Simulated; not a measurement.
# Sm3O: from a guess to a relaxed structure

The task: take a trial cell of Sm3O to zero force and stress.

Method: DFT PBE, scalar-relativistic, plane waves, PAW; 4f electrons in the core of a trivalent norm-conserving potential.

### 1 The starting structure

Symmetry: I4/mmm, No. 139, tetragonal system. The conventional cell has a = 5.009 Å, b = 5.009 Å, c = 9.760 Å, α = 90.00°, β = 90.00°, γ = 90.00°. Around Sm (site symmetry -4m2) lie 8 Sm at 3.50 to 3.54 Å and 4 O at 3.50 Å. Sm (site symmetry 4/mmm) is surrounded by 8 Sm at 3.50 Å and 4 O at 3.54 Å. Around O (site symmetry 4/mmm) lie 12 Sm at 3.50 to 3.54 Å.

Coordinates:

```
Sm O
1.0
    -2.50435    2.50435    4.88016
     2.50435   -2.50435    4.88016
     2.50435    2.50435   -4.88016
Sm O
3 1
Direct
  0.75000 0.25000 0.50000
  0.25000 0.75000 0.50000
  0.50000 0.50000 0.00000
  0.00000 0.00000 0.00000
```

Recipe of the guess: species swapped into a database cell of Pm3Sc (I4/mmm, No. 139), with Sm on the Pm sites and O on the Sc sites. Lengths come from tabulated atomic sizes and are only a guess.

### 2 A first look at the guess

input.yaml

```yaml
crystal:
  lattice:
    - [-2.50434977, 2.50434977, 4.88015737]
    - [2.50434977, -2.50434977, 4.88015737]
    - [2.50434977, 2.50434977, -4.88015737]
  atoms:
    - { symbol: Sm, position: [0.75, 0.25, 0.5] }
    - { symbol: Sm, position: [0.25, 0.75, 0.5] }
    - { symbol: Sm, position: [0.5, 0.5, 0.0] }
    - { symbol: O, position: [0.0, 0.0, 0.0] }
basis:
  ecutwfc: 690
kpoints:
  mp_grid: { grid: [6, 6, 6] }
hamiltonian:
  xc: pbe
  pseudopotentials:
    kind: paw
    paw: { Sm: "pseudopotentials/pbe/nc/lanthanide_3plus/Sm.nc.paw" }
scf:
  occupations: { method: gaussian, width: 0.1 }
  lower_state_search: "off"
output:
  forces: true
  stress: true
  eigenvalues: true
```

Started as:

```
> dft run input.yaml --threads 1 --pin off --max-ram 2560MiB --backend cpu --events-out ev --progress --plain --runs-dir out
```

The program printed, shortened:

```text
Warning: RAYON_NUM_THREADS=1 ignored (pool sized by the plan → 1); use --threads N
Sm: read from a norm-conserving record beside PAW files; such a site has no one-centre terms, and under a hybrid no exact exchange with its core (scaled_semilocal), whatever hamiltonian.pseudopotentials.frozen_core_exchange says
[...]
Pseudopotentials: kind: paw
Pseudopotential: Sm, nc, valence charge 11, recommended cutoff 680.284656 eV (normal), <dir>
Pseudopotential: O, paw, valence charge 6, recommended cutoff 420 eV (normal), O.paw
Functional definition: PBE
[...]
Crystal: 4 atoms, lattice volume = 122.429 Å³
Basis set: ecut = 690 eV, 4973 PW (Γ), exchange–correlation on 108×108×108 points (8 copies of the dense FFT grid, shifted against one another)
[...]
SCF converged after 14 iterations
Free energy (F): -3834.670734 eV
[...]
E sigma→0 (E₀):  -3834.645983 eV
Entropy (-TS):   -0.049503 eV (-12.376 meV/atom)
Fermi energy:    8.708347 eV
[...]
--- Forces (eV/Å), atoms counted from 1 ---
  atom   1  Sm     0.00000000     0.00000000     0.00000000
  atom   2  Sm     0.00000000     0.00000000     0.00000000
  atom   3  Sm     0.00000000    -0.00000000     0.00000000
  atom   4  O     -0.00000000     0.00000000     0.00000000
[...]
--- Stress (GPa, compression-positive) ---
       -7.283021       0.000000       0.000000
        0.000000      -7.283021       0.000000
        0.000000      -0.000000      -2.292703
  P = ⅓ Tr σ = -5.6196 GPa (-56.196 kbar)
--- Band table (eV; the first three rows and the last of 30) ---
[... band rows left out ...]
[...]
```

Run time: 17 s. Hardware: 1 thread of Intel Xeon at 2.70GHz, shared host; peak memory 0.52 GiB.

The probe gives pressure -5.6 GPa, largest force 0.00 eV/Å, gap on this mesh none (metal). A guess like this is first relaxed loosely on the coarse mesh.

(Part 1 of 3 ends here.)
